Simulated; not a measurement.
**Excited configurations of Ti⁺**

How tightly is the outer electron of Ti⁺ held in higher orbitals? Ground state, ion and excited configurations are run in turn.

Method: Dirac Kohn-Sham, PBEsol, spin-unpolarised, spherical densities, point nucleus; open shells fill j = l - 1/2 first. Code: a radial shooting solver on a logarithmic mesh, Libxc functionals.

## (1) What is computed

| Property | Result |
| --- | --- |
| element | titanium (Z = 22) |
| charge | +1 |
| electrons | 21 |
| configuration | [Ar] 3d2 4s1 |

## (2) Ground configuration: [Ar] 3d2 4s1

Input:

```text
Z 22
configuration [Ar] 3d2 4s1
relativity Dirac
functional pbe_sol,pbe_sol
spin unpolarised
j_filling energy
nucleus point
c 137.035999084
```

## (3) The ion: [Ar] 3d2

Settings, as their differences from step 2:

```diff
@@ -1,3 +1,3 @@
 Z 22
-configuration [Ar] 3d2 4s1
+configuration [Ar] 3d2
 relativity Dirac
```

## (4) Outer electron in 4f: [Ar] 3d2 4f1

Settings, as their differences from step 3:

```diff
@@ -1,3 +1,3 @@
 Z 22
-configuration [Ar] 3d2
+configuration [Ar] 3d2 4f1
 relativity Dirac
```

## (5) Outer electron in 5s: [Ar] 3d2 5s1

Settings, as their differences from step 4:

```diff
@@ -1,3 +1,3 @@
 Z 22
-configuration [Ar] 3d2 4f1
+configuration [Ar] 3d2 5s1
 relativity Dirac
```

## (6) Outer electron in 5d: [Ar] 3d2 5d1

Settings, as their differences from step 5:

```diff
@@ -1,3 +1,3 @@
 Z 22
-configuration [Ar] 3d2 5s1
+configuration [Ar] 3d2 5d1
 relativity Dirac
```

## (7) Outer electron in 5f: [Ar] 3d2 5f1

Settings, as their differences from step 6:

```diff
@@ -1,3 +1,3 @@
 Z 22
-configuration [Ar] 3d2 5d1
+configuration [Ar] 3d2 5f1
 relativity Dirac
```

## (8) Outer electron in 6p: [Ar] 3d2 6p1

Settings, as their differences from step 7:

```diff
@@ -1,3 +1,3 @@
 Z 22
-configuration [Ar] 3d2 5f1
+configuration [Ar] 3d2 6p1
 relativity Dirac
```

## (9) Outer electron in 6d: [Ar] 3d2 6d1

Settings, as their differences from step 8:

```diff
@@ -1,3 +1,3 @@
 Z 22
-configuration [Ar] 3d2 6p1
+configuration [Ar] 3d2 6d1
 relativity Dirac
```

## (10) Outer electron in 7d: [Ar] 3d2 7d1

Settings, as their differences from step 9:

```diff
@@ -1,3 +1,3 @@
 Z 22
-configuration [Ar] 3d2 6d1
+configuration [Ar] 3d2 7d1
 relativity Dirac
```

Before running it: what results should come out? Wanted: for each run, outer orbital; excitation; binding; n*; quantum defect; <r>.

**Answer**, as computed:

| outer orbital | excitation (eV) | binding (eV) | n* | quantum defect | <r> (bohr) |
| --- | --- | --- | --- | --- | --- |
| 4f | 10.012 | 3.456 | 3.968 | 0.032 | 8.838 |
| 5s | 7.389 | 6.079 | 2.992 | 2.008 | 6.915 |
| 5d | 10.181 | 3.286 | 4.069 | 0.931 | 11.39 |
| 5f | 11.152 | 2.316 | 4.848 | 0.152 | 15.14 |
| 6p | 10.482 | 2.985 | 4.270 | 1.730 | 13.70 |
| 6d | 11.276 | 2.191 | 4.984 | 1.016 | 17.97 |
| 7d | 11.906 | 1.561 | 5.904 | 1.096 | 25.95 |

What this shows: Binding is E(ion) − E, and n* = 2/√(2·binding) in atomic units. The Δ-SCF energy to the ion that was run is 13.467 eV (NIST's first ionisation energy, to the ion's ground state: 13.576 eV, measured). Mean quantum defects: f 0.09, s 2.01, d 1.01, p 1.73. They fall with l, since high-l orbitals stay out of the core. Self-interaction in the functional shifts them, so they are the method's values and not measured ones. Spin polarisation and multiplet splitting are left out, so open shells lie too high by an amount that depends on their filling.

**Sources of the measured values.**

NIST reports: ionisation energy of Ti⁺ 13.5755 ± 0.0025 eV.

Run times: 9 timed runs behind this took 0.1 to 0.16 s of wall time each (median 0.13 s), on one thread (processor not recorded).
